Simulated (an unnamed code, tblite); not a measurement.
# Mn(bpy)Cl2 (C10H8Cl2MnN2): which spin state is lowest, part 2 of 4

Aim: set other spin states of Mn(bpy)Cl2 (C10H8Cl2MnN2) against its sextet, on many levels of theory.

unnamed code, Gaussian basis; as each input shows. Earlier steps stand in the parts before.

### Step 3. Doublet, first pass, PBE-D4/def2-SVP

start.molden holds the orbitals of an earlier run on this state, given as this run's starting guess.

Input file in.yaml:

```yaml
crystal:
  periodic: [false, false, false]
  atoms:
    - {symbol: Mn, position_ang: [-1.818157, -0.002493, -1.284308]}
    - {symbol: N, position_ang: [-1.385560, 0.004004, 0.514925]}
    - {symbol: C, position_ang: [-2.319825, 0.010675, 1.509299]}
    - {symbol: C, position_ang: [-1.965754, 0.017975, 2.849129]}
    - {symbol: C, position_ang: [-0.593033, 0.018611, 3.209489]}
    - {symbol: C, position_ang: [0.366415, 0.011964, 2.202522]}
    - {symbol: C, position_ang: [-0.036932, 0.004585, 0.850966]}
    - {symbol: C, position_ang: [0.789750, -0.002082, -0.319697]}
    - {symbol: C, position_ang: [2.198412, -0.005524, -0.391557]}
    - {symbol: C, position_ang: [2.826494, -0.014309, -1.632509]}
    - {symbol: C, position_ang: [2.027805, -0.019774, -2.805641]}
    - {symbol: C, position_ang: [0.646686, -0.015558, -2.691237]}
    - {symbol: N, position_ang: [0.022113, -0.006476, -1.478274]}
    - {symbol: H, position_ang: [-3.369787, 0.011371, 1.179489]}
    - {symbol: H, position_ang: [-2.754473, 0.023048, 3.614460]}
    - {symbol: H, position_ang: [-0.293627, 0.024726, 4.267133]}
    - {symbol: H, position_ang: [1.439059, 0.012207, 2.443659]}
    - {symbol: H, position_ang: [2.784381, -0.001511, 0.538682]}
    - {symbol: H, position_ang: [3.923389, -0.017523, -1.704042]}
    - {symbol: H, position_ang: [2.485243, -0.027313, -3.804908]}
    - {symbol: H, position_ang: [-0.015267, -0.020820, -3.570434]}
    - {symbol: Cl, position_ang: [-2.484043, 2.007840, -1.741842]}
    - {symbol: Cl, position_ang: [-2.473287, -2.013610, -1.755315]}
basis:
  gaussian: {orbitals: def2-SVP, initial_orbitals: start.molden}
magnetization: {spin_polarized: true, initial_magnetization: 1}
hamiltonian: {xc: pbe, dispersion: d4}
output: {orbitals: {seedname: orbitals}}
```

Launch:

```bash
> dft run in.yaml --threads 2 --pin off --events-out ev --progress --plain --max-ram 22528MiB --backend cuda --devices 0, --max-vram 18GiB
```

Output (excerpt; [...] marks lines left out):

```text
Functional definition: PBE
  name "PBE"
  cite "Perdew, Burke & Ernzerhof, Phys. Rev. Lett. 77, 3865 (1996) doi:10.1103/PhysRevLett.77.3865"
  parent pbe
[...]
3205 factors; their error is unknown
[...]
mean field -69794.78777876 eV, -2564.9111422631 hartree, gradient 1.7e-5 eV, S^2 1.030751; 11 other end points of the search recorded, 0 dependent functions left out
reference -69794.78785299 eV, -2564.9111449912 hartree; 71, 70 occupied and 204, 205 virtual orbitals, 3205 factors
Total energy: -69795.84662830 eV, -2564.9500542658 hartree
```

Run time: 17 s. Hardware: 1 × H100 (card shared with other runs) with 2 threads of AMD EPYC 7R13, shared host; peak host memory 1.1 GiB.

HOMO -4.03 eV, LUMO -3.31 eV (over both spins); ⟨S²⟩ 1.031 (pure: 0.75). Doubts: spin contamination.

### Step 4. Doublet, GFN1-xTB

Tight binding, by tblite at 300 K electronic temperature and without a spin-polarisation term:

```python
tblite.interface.Calculator('GFN1-xTB', numbers, positions, charge=0, uhf=1).singlepoint()
```

Energy -1162.6291 eV.

### Step 5. Doublet, GFN2-xTB

Tight binding, by tblite at 300 K electronic temperature and without a spin-polarisation term:

```python
tblite.interface.Calculator('GFN2-xTB', numbers, positions, charge=0, uhf=1).singlepoint()
```

Energy -1180.5365 eV.

### Step 6. Doublet, PBE0-D4/def2-TZVP

in.yaml: that of step 3 with these lines changed.

```diff
@@ -27,5 +27,6 @@
 basis:
-  gaussian: {orbitals: def2-SVP, initial_orbitals: start.molden}
+  gaussian: {orbitals: def2-TZVP, fitting: {mean_field: def2-universal-jkfit}, initial_orbitals: start.molden}
 magnetization: {spin_polarized: true, initial_magnetization: 1}
-hamiltonian: {xc: pbe, dispersion: d4}
+hamiltonian: {xc: pbe0, dispersion: d4}
+scf: {omitted_lower_state_checks: [starts]}
 output: {orbitals: {seedname: orbitals}}
```

The command is unchanged.

Output (excerpt; [...] marks lines left out):

```text
Functional definition: PBE0
  name "PBE0"
  cite "Adamo & Barone, J. Chem. Phys. 110, 6158 (1999) doi:10.1063/1.478522"
  cite "Perdew, Burke & Ernzerhof, Phys. Rev. Lett. 77, 3865 (1996) doi:10.1103/PhysRevLett.77.3865"
  parent pbe
[...]
1568 factors; integrals over basis functions are off by at most 3.9e-1 eV
[...]
mean field -69824.16475626 eV, -2565.9907262737 hartree, gradient 1.9e-5 eV, S^2 1.490211; 0 other end points of the search recorded, 0 dependent functions left out
reference -69824.16480282 eV, -2565.9907279849 hartree; 71, 70 occupied and 468, 469 virtual orbitals, 1568 factors
Total energy: -69825.08483086 eV, -2566.0245383918 hartree
Checks for a lower state left out: starts
```

Wall time 9.5 s (1 × H100 (card shared with other runs) with 2 threads of AMD EPYC 7R13, shared host); peak host memory 1.1 GiB.

From the report: HOMO -4.84 eV, LUMO -2.45 eV (over both spins); ⟨S²⟩ 1.490 (pure: 0.75). Doubts: spin contamination.

### Step 7. Doublet, PBE-D4/def2-TZVP

in.yaml: that of step 6 with these lines changed.

```diff
@@ -29,3 +29,3 @@
 magnetization: {spin_polarized: true, initial_magnetization: 1}
-hamiltonian: {xc: pbe0, dispersion: d4}
+hamiltonian: {xc: pbe, dispersion: d4}
 scf: {omitted_lower_state_checks: [starts]}
```

Launched as before.

Output (excerpt; [...] marks lines left out):

```text
Functional definition: PBE
  name "PBE"
  cite "Perdew, Burke & Ernzerhof, Phys. Rev. Lett. 77, 3865 (1996) doi:10.1103/PhysRevLett.77.3865"
  parent pbe
[...]
1568 factors; integrals over basis functions are off by at most 3.9e-1 eV
[...]
mean field -69822.10939363 eV, -2565.9151930902 hartree, gradient 1.8e-5 eV, S^2 1.008957; 0 other end points of the search recorded, 0 dependent functions left out
reference -69822.10945738 eV, -2565.9151954330 hartree; 71, 70 occupied and 468, 469 virtual orbitals, 1568 factors
Total energy: -69823.16823268 eV, -2565.9541047076 hartree
Checks for a lower state left out: starts
```

It took 5.5 s on 1 × H100 (card shared with other runs) with 2 threads of AMD EPYC 7R13, shared host; peak host memory 1.1 GiB.

HOMO -4.22 eV, LUMO -3.51 eV (over both spins); ⟨S²⟩ 1.009 (pure: 0.75). Doubts: spin contamination.

### Step 8. Doublet, r2SCAN-D4/def2-TZVP

in.yaml: that of step 7 with these lines changed.

```diff
@@ -29,3 +29,3 @@
 magnetization: {spin_polarized: true, initial_magnetization: 1}
-hamiltonian: {xc: pbe, dispersion: d4}
+hamiltonian: {xc: r2scan, dispersion: d4}
 scf: {omitted_lower_state_checks: [starts]}
```

The command is unchanged.

Output (excerpt; [...] marks lines left out):

```text
Functional definition: r2SCAN
  name "r2SCAN"
  cite "Furness, Kaplan, Ning, Perdew & Sun, J. Phys. Chem. Lett. 11, 8208 (2020) doi:10.1021/acs.jpclett.0c02405"
  cite "Furness, Kaplan, Ning, Perdew & Sun, J. Phys. Chem. Lett. 11, 9248 (2020) doi:10.1021/acs.jpclett.0c03077"
  parent r2scan
[...]
1568 factors; integrals over basis functions are off by at most 3.9e-1 eV
[...]
mean field -69845.49472188 eV, -2566.7745880524 hartree, gradient 1.4e-5 eV, S^2 1.263202; 0 other end points of the search recorded, 0 dependent functions left out
reference -69845.49474265 eV, -2566.7745888158 hartree; 71, 70 occupied and 468, 469 virtual orbitals, 1568 factors
Total energy: -69845.79326833 eV, -2566.7855594319 hartree
Checks for a lower state left out: starts
```

Run time: 8.5 s. Hardware: 1 × H100 (card shared with other runs) with 2 threads of AMD EPYC 7R13, shared host; peak host memory 1.3 GiB.

From the report: HOMO -4.28 eV, LUMO -3.22 eV (over both spins); ⟨S²⟩ 1.263 (pure: 0.75). Doubts: spin contamination.

### Step 9. Doublet, LDA/def2-TZVP

in.yaml: that of step 8 with these lines changed.

```diff
@@ -29,3 +29,3 @@
 magnetization: {spin_polarized: true, initial_magnetization: 1}
-hamiltonian: {xc: r2scan, dispersion: d4}
+hamiltonian: {xc: lda}
 scf: {omitted_lower_state_checks: [starts]}
```

Same command.

Output (excerpt; [...] marks lines left out):

```text
Functional definition: SPW92
  name "SPW92"
  cite "Dirac, Proc. Camb. Phil. Soc. 26, 376 (1930) doi:10.1017/S0305004100016108"
  cite "Slater, Phys. Rev. 81, 385 (1951) doi:10.1103/PhysRev.81.385"
  cite "Perdew & Wang, Phys. Rev. B 45, 13244 (1992) doi:10.1103/PhysRevB.45.13244"
[...]
1568 factors; integrals over basis functions are off by at most 3.9e-1 eV
[...]
mean field -69591.66743943 eV, -2557.4466074725 hartree, gradient 5.3e-6 eV, S^2 0.817099; 0 other end points of the search recorded, 0 dependent functions left out
reference -69591.66749788 eV, -2557.4466096208 hartree; 71, 70 occupied and 468, 469 virtual orbitals, 1568 factors
Total energy: -69591.66749788 eV, -2557.4466096208 hartree
Checks for a lower state left out: starts
```

Run time: 6.5 s. Hardware: 1 × H100 (card shared with other runs) with 2 threads of AMD EPYC 7R13, shared host; peak host memory 1.1 GiB.

From the report: HOMO -4.27 eV, LUMO -3.93 eV (over both spins); ⟨S²⟩ 0.817 (pure: 0.75).

### Step 10. Doublet, HF/def2-TZVP

in.yaml: that of step 9 with these lines changed.

```diff
@@ -29,3 +29,3 @@
 magnetization: {spin_polarized: true, initial_magnetization: 1}
-hamiltonian: {xc: lda}
+hamiltonian: {xc: hf}
 scf: {omitted_lower_state_checks: [starts]}
```

Same command.

Output (excerpt; [...] marks lines left out):

```text
Functional definition: HF
  name "HF"
  cite "Fock, Z. Phys. 61, 126 (1930) doi:10.1007/BF01340294"
  parent pbe
[...]
1568 factors; integrals over basis functions are off by at most 3.9e-1 eV
[...]
mean field -69695.15355385 eV, -2561.2496520322 hartree, gradient 8.6e-6 eV, S^2 3.097389; 0 other end points of the search recorded, 0 dependent functions left out
reference -69695.15355385 eV, -2561.2496520322 hartree; 71, 70 occupied and 468, 469 virtual orbitals, 1568 factors
Total energy: -69695.15355385 eV, -2561.2496520322 hartree
Checks for a lower state left out: starts
```

It took 8.5 s on 1 × H100 (card shared with other runs) with 2 threads of AMD EPYC 7R13, shared host; peak host memory 1.1 GiB.

HOMO -6.29 eV, LUMO 1.15 eV (over both spins); ⟨S²⟩ 3.097 (pure: 0.75). Doubts: spin contamination.

### Step 11. Doublet, ωB97M-V/def2-TZVP

in.yaml: that of step 10 with these lines changed.

```diff
@@ -29,3 +29,3 @@
 magnetization: {spin_polarized: true, initial_magnetization: 1}
-hamiltonian: {xc: hf}
+hamiltonian: {xc: {name: wB97M-V}}
 scf: {omitted_lower_state_checks: [starts]}
```

The command is unchanged.

Output (excerpt; [...] marks lines left out):

```text
Functional definition: wB97M-V
  name "wB97M-V"
  cite "Mardirossian & Head-Gordon, J. Chem. Phys. 144, 214110 (2016) doi:10.1063/1.4952647"
  cite "Becke, J. Chem. Phys. 107, 8554 (1997) doi:10.1063/1.475007"
  cite "Vydrov & Van Voorhis, J. Chem. Phys. 133, 244103 (2010) doi:10.1063/1.3521275"
  # Of w^i u^j: cxij and so on, Table III.
[...]
  gx(w, u) = 1 - cx + cx01*u + cx10*w
[...]
1568 factors; integrals over basis functions are off by at most 3.9e-1 eV
1568 factors; integrals over basis functions are off by at most 8.1e-7 eV
[...]
mean field -69846.15987401 eV, -2566.7990319422 hartree, gradient 1.2e-5 eV, S^2 1.119915; 0 other end points of the search recorded, 0 dependent functions left out
reference -69846.15994653 eV, -2566.7990346072 hartree; 71, 70 occupied and 468, 469 virtual orbitals, 1568 factors
Total energy: -69846.15994653 eV, -2566.7990346072 hartree
Checks for a lower state left out: starts
```

It took 45 s on 1 × H100 (card shared with other runs) with 2 threads of AMD EPYC 7R13, shared host; peak host memory 1.6 GiB.

Report: HOMO -6.63 eV, LUMO -0.70 eV (over both spins); ⟨S²⟩ 1.120 (pure: 0.75). Doubts: spin contamination.

### Step 12. Doublet, PBE+5HF/def2-SVP

in.yaml: that of step 11 with these lines changed.

```diff
@@ -27,5 +27,5 @@
 basis:
-  gaussian: {orbitals: def2-TZVP, fitting: {mean_field: def2-universal-jkfit}, initial_orbitals: start.molden}
+  gaussian: {orbitals: def2-SVP, initial_orbitals: start.molden}
 magnetization: {spin_polarized: true, initial_magnetization: 1}
-hamiltonian: {xc: {name: wB97M-V}}
+hamiltonian: {xc: {text: "exchange = 0.95*pbe_x + 0.05*exact_x\ncorrelation = pbe_c"}}
 scf: {omitted_lower_state_checks: [starts]}
```

Same command.

Output (excerpt; [...] marks lines left out):

```text
Functional definition: unnamed
[...]
2830 factors; integrals over basis functions are off by at most 1.6e-3 eV
[...]
mean field -69795.17195517 eV, -2564.9252604859 hartree, gradient 2.1e-5 eV, S^2 1.118594; 0 other end points of the search recorded, 0 dependent functions left out
reference -69795.17202628 eV, -2564.9252630991 hartree; 71, 70 occupied and 204, 205 virtual orbitals, 2830 factors
Total energy: -69795.17202628 eV, -2564.9252630991 hartree
Checks for a lower state left out: starts
```

Wall time 9 s (1 × H100 (card shared with other runs) with 2 threads of AMD EPYC 7R13, shared host); peak host memory 0.99 GiB.

From the report: HOMO -4.17 eV, LUMO -3.07 eV (over both spins); ⟨S²⟩ 1.119 (pure: 0.75). Doubts: spin contamination.

### Step 13. Doublet, PBE+10HF/def2-SVP

in.yaml: that of step 12 with these lines changed.

```diff
@@ -29,3 +29,3 @@
 magnetization: {spin_polarized: true, initial_magnetization: 1}
-hamiltonian: {xc: {text: "exchange = 0.95*pbe_x + 0.05*exact_x\ncorrelation = pbe_c"}}
+hamiltonian: {xc: {text: "exchange = 0.90*pbe_x + 0.10*exact_x\ncorrelation = pbe_c"}}
 scf: {omitted_lower_state_checks: [starts]}
```

Same command.

Output (excerpt; [...] marks lines left out):

```text
Functional definition: unnamed
[...]
2830 factors; integrals over basis functions are off by at most 1.6e-3 eV
[...]
mean field -69795.60524030 eV, -2564.9411834208 hartree, gradient 1.8e-5 eV, S^2 1.228677; 0 other end points of the search recorded, 0 dependent functions left out
reference -69795.60530824 eV, -2564.9411859173 hartree; 71, 70 occupied and 204, 205 virtual orbitals, 2830 factors
Total energy: -69795.60530824 eV, -2564.9411859173 hartree
Checks for a lower state left out: starts
```

It took 6.5 s on 1 × H100 (card shared with other runs) with 2 threads of AMD EPYC 7R13, shared host; peak host memory 1 GiB.

HOMO -4.30 eV, LUMO -2.85 eV (over both spins); ⟨S²⟩ 1.229 (pure: 0.75). Doubts: spin contamination.

### Step 14. Doublet, PBE+15HF/def2-SVP

in.yaml: that of step 13 with these lines changed.

```diff
@@ -29,3 +29,3 @@
 magnetization: {spin_polarized: true, initial_magnetization: 1}
-hamiltonian: {xc: {text: "exchange = 0.90*pbe_x + 0.10*exact_x\ncorrelation = pbe_c"}}
+hamiltonian: {xc: {text: "exchange = 0.85*pbe_x + 0.15*exact_x\ncorrelation = pbe_c"}}
 scf: {omitted_lower_state_checks: [starts]}
```

Same command.

Output (excerpt; [...] marks lines left out):

```text
Functional definition: unnamed
[...]
2830 factors; integrals over basis functions are off by at most 1.6e-3 eV
[...]
mean field -69796.08580270 eV, -2564.9588437632 hartree, gradient 2.2e-5 eV, S^2 1.338255; 0 other end points of the search recorded, 0 dependent functions left out
reference -69796.08586738 eV, -2564.9588461401 hartree; 71, 70 occupied and 204, 205 virtual orbitals, 2830 factors
Total energy: -69796.08586738 eV, -2564.9588461401 hartree
Checks for a lower state left out: starts
```

It took 7 s on 1 × H100 (card shared with other runs) with 2 threads of AMD EPYC 7R13, shared host; peak host memory 0.99 GiB.

From the report: HOMO -4.44 eV, LUMO -2.64 eV (over both spins); ⟨S²⟩ 1.338 (pure: 0.75). Doubts: spin contamination.

### Step 15. Doublet, PBE+35HF/def2-SVP

in.yaml: that of step 14 with these lines changed.

```diff
@@ -29,3 +29,3 @@
 magnetization: {spin_polarized: true, initial_magnetization: 1}
-hamiltonian: {xc: {text: "exchange = 0.85*pbe_x + 0.15*exact_x\ncorrelation = pbe_c"}}
+hamiltonian: {xc: {text: "exchange = 0.65*pbe_x + 0.35*exact_x\ncorrelation = pbe_c"}}
 scf: {omitted_lower_state_checks: [starts]}
```

The command is unchanged.

Output (excerpt; [...] marks lines left out):

```text
Functional definition: unnamed
[...]
2830 factors; integrals over basis functions are off by at most 1.6e-3 eV
[...]
mean field -69798.40536498 eV, -2565.0440861048 hartree, gradient 1.8e-5 eV, S^2 1.659150; 0 other end points of the search recorded, 0 dependent functions left out
reference -69798.40541551 eV, -2565.0440879617 hartree; 71, 70 occupied and 204, 205 virtual orbitals, 2830 factors
Total energy: -69798.40541551 eV, -2565.0440879617 hartree
Checks for a lower state left out: starts
```

It took 7 s on 1 × H100 (card shared with other runs) with 2 threads of AMD EPYC 7R13, shared host; peak host memory 1 GiB.

HOMO -5.03 eV, LUMO -2.08 eV (over both spins); ⟨S²⟩ 1.659 (pure: 0.75). Doubts: spin contamination.

### Step 16. Doublet, PBE+50HF/def2-SVP

in.yaml: that of step 15 with these lines changed.

```diff
@@ -29,3 +29,3 @@
 magnetization: {spin_polarized: true, initial_magnetization: 1}
-hamiltonian: {xc: {text: "exchange = 0.65*pbe_x + 0.35*exact_x\ncorrelation = pbe_c"}}
+hamiltonian: {xc: {text: "exchange = 0.50*pbe_x + 0.50*exact_x\ncorrelation = pbe_c"}}
 scf: {omitted_lower_state_checks: [starts]}
```

The command is unchanged.

Output (excerpt; [...] marks lines left out):

```text
Functional definition: unnamed
[...]
2830 factors; integrals over basis functions are off by at most 1.6e-3 eV
[...]
mean field -69800.49252841 eV, -2565.1207879461 hartree, gradient 2.1e-5 eV, S^2 1.848499; 0 other end points of the search recorded, 0 dependent functions left out
reference -69800.49256725 eV, -2565.1207893733 hartree; 71, 70 occupied and 204, 205 virtual orbitals, 2830 factors
Total energy: -69800.49256725 eV, -2565.1207893733 hartree
Checks for a lower state left out: starts
```

Wall time 7.5 s (1 × H100 (card shared with other runs) with 2 threads of AMD EPYC 7R13, shared host); peak host memory 1 GiB.

From the report: HOMO -5.47 eV, LUMO -1.63 eV (over both spins); ⟨S²⟩ 1.848 (pure: 0.75). Doubts: spin contamination.

### Step 17. Doublet, HF/STO-3G

in.yaml: that of step 16 with these lines changed.

```diff
@@ -27,5 +27,5 @@
 basis:
-  gaussian: {orbitals: def2-SVP, initial_orbitals: start.molden}
+  gaussian: {orbitals: STO-3G}
 magnetization: {spin_polarized: true, initial_magnetization: 1}
-hamiltonian: {xc: {text: "exchange = 0.50*pbe_x + 0.50*exact_x\ncorrelation = pbe_c"}}
+hamiltonian: {xc: hf}
 scf: {omitted_lower_state_checks: [starts]}
```

Same command.

Output (excerpt; [...] marks lines left out):

```text
Functional definition: HF
  name "HF"
  cite "Fock, Z. Phys. 61, 126 (1930) doi:10.1007/BF01340294"
  parent pbe
[...]
1432 factors; integrals over basis functions are off by at most 3.6e-4 eV
[...]
mean field -68931.14576092 eV, -2533.1728835053 hartree, gradient 6.7e-6 eV, S^2 3.525852; 0 other end points of the search recorded, 0 dependent functions left out
reference -68931.14576092 eV, -2533.1728835053 hartree; 71, 70 occupied and 33, 34 virtual orbitals, 1432 factors
Total energy: -68931.14576092 eV, -2533.1728835053 hartree
Checks for a lower state left out: starts
```

Run time: 2.4 s. Hardware: 1 × H100 (card shared with other runs) with 2 threads of AMD EPYC 7R13, shared host.

From the report: HOMO -3.99 eV, LUMO 3.42 eV (over both spins); ⟨S²⟩ 3.526 (pure: 0.75). Doubts: spin contamination.

### Step 18. Doublet, MP2/def2-TZVP

in.yaml: that of step 17 with these lines changed.

```diff
@@ -27,5 +27,5 @@
 basis:
-  gaussian: {orbitals: STO-3G}
+  gaussian: {orbitals: def2-TZVP, initial_orbitals: start.molden}
 magnetization: {spin_polarized: true, initial_magnetization: 1}
-hamiltonian: {xc: hf}
+correlation: {method: mp2}
 scf: {omitted_lower_state_checks: [starts]}
```

Launched as before.

Output (excerpt; [...] marks lines left out):

```text
Functional definition: HF
  name "HF"
  cite "Fock, Z. Phys. 61, 126 (1930) doi:10.1007/BF01340294"
  parent pbe
[...]
3633 factors; integrals over basis functions are off by at most 1.2e-3 eV
[...]
mean field -69695.16453311 eV, -2561.2500555124 hartree, gradient 2.9e-6 eV, S^2 3.097022; 0 other end points of the search recorded, 0 dependent functions left out
27 core orbitals not correlated: weight in the atoms' cores, before any rotation towards them, 1.000 or more for the frozen orbitals, at most 0.000 for the correlated occupied ones
reference -69695.16453311 eV, -2561.2500555124 hartree; 44, 43 occupied and 468, 469 virtual orbitals, 3633 factors
second order -73.03082962 eV of doubles, -0.00000000 eV of singles
Total energy: -69768.19536273 eV, -2563.9338889989 hartree
Checks for a lower state left out: starts
```

Run time: 12 s. Hardware: 1 × H100 (card shared with other runs) with 2 threads of AMD EPYC 7R13, shared host; peak host memory 1.1 GiB.

Hartree-Fock HOMO -6.29 eV, LUMO 1.15 eV (over both spins); ⟨S²⟩ 3.097 (pure: 0.75). Doubts: spin contamination.

### Step 19. Doublet, RPA/def2-TZVP

in.yaml: that of step 18 with these lines changed.

```diff
@@ -29,4 +29,4 @@
 magnetization: {spin_polarized: true, initial_magnetization: 1}
-correlation: {method: mp2}
+hamiltonian: {xc: pbe}
+correlation: {method: rpa}
 scf: {omitted_lower_state_checks: [starts]}
-output: {orbitals: {seedname: orbitals}}
```

Launched as before.

Output (excerpt; [...] marks lines left out):

```text
Functional definition: PBE
  name "PBE"
  cite "Perdew, Burke & Ernzerhof, Phys. Rev. Lett. 77, 3865 (1996) doi:10.1103/PhysRevLett.77.3865"
  parent pbe
[...]
3633 factors; integrals over basis functions are off by at most 1.2e-3 eV
[...]
mean field -69822.10366317 eV, -2565.9149825000 hartree, gradient 2.7e-6 eV, S^2 1.008974; 0 other end points of the search recorded, 0 dependent functions left out
27 core orbitals not correlated: weight in the atoms' cores, before any rotation towards them, 1.000 or more for the frozen orbitals, at most 0.000 for the correlated occupied ones
reference -69686.24701284 eV, -2560.9223426871 hartree; 44, 43 occupied and 468, 469 virtual orbitals, 3633 factors
Total energy: -69807.64114515 eV, -2565.3834947654 hartree
Checks for a lower state left out: starts
```

It took 10 s on 1 × H100 (card shared with other runs) with 2 threads of AMD EPYC 7R13, shared host; peak host memory 3.5 GiB.

⟨S²⟩ 1.009 (pure: 0.75). Doubts: spin contamination.

[end of part 2 of 4]
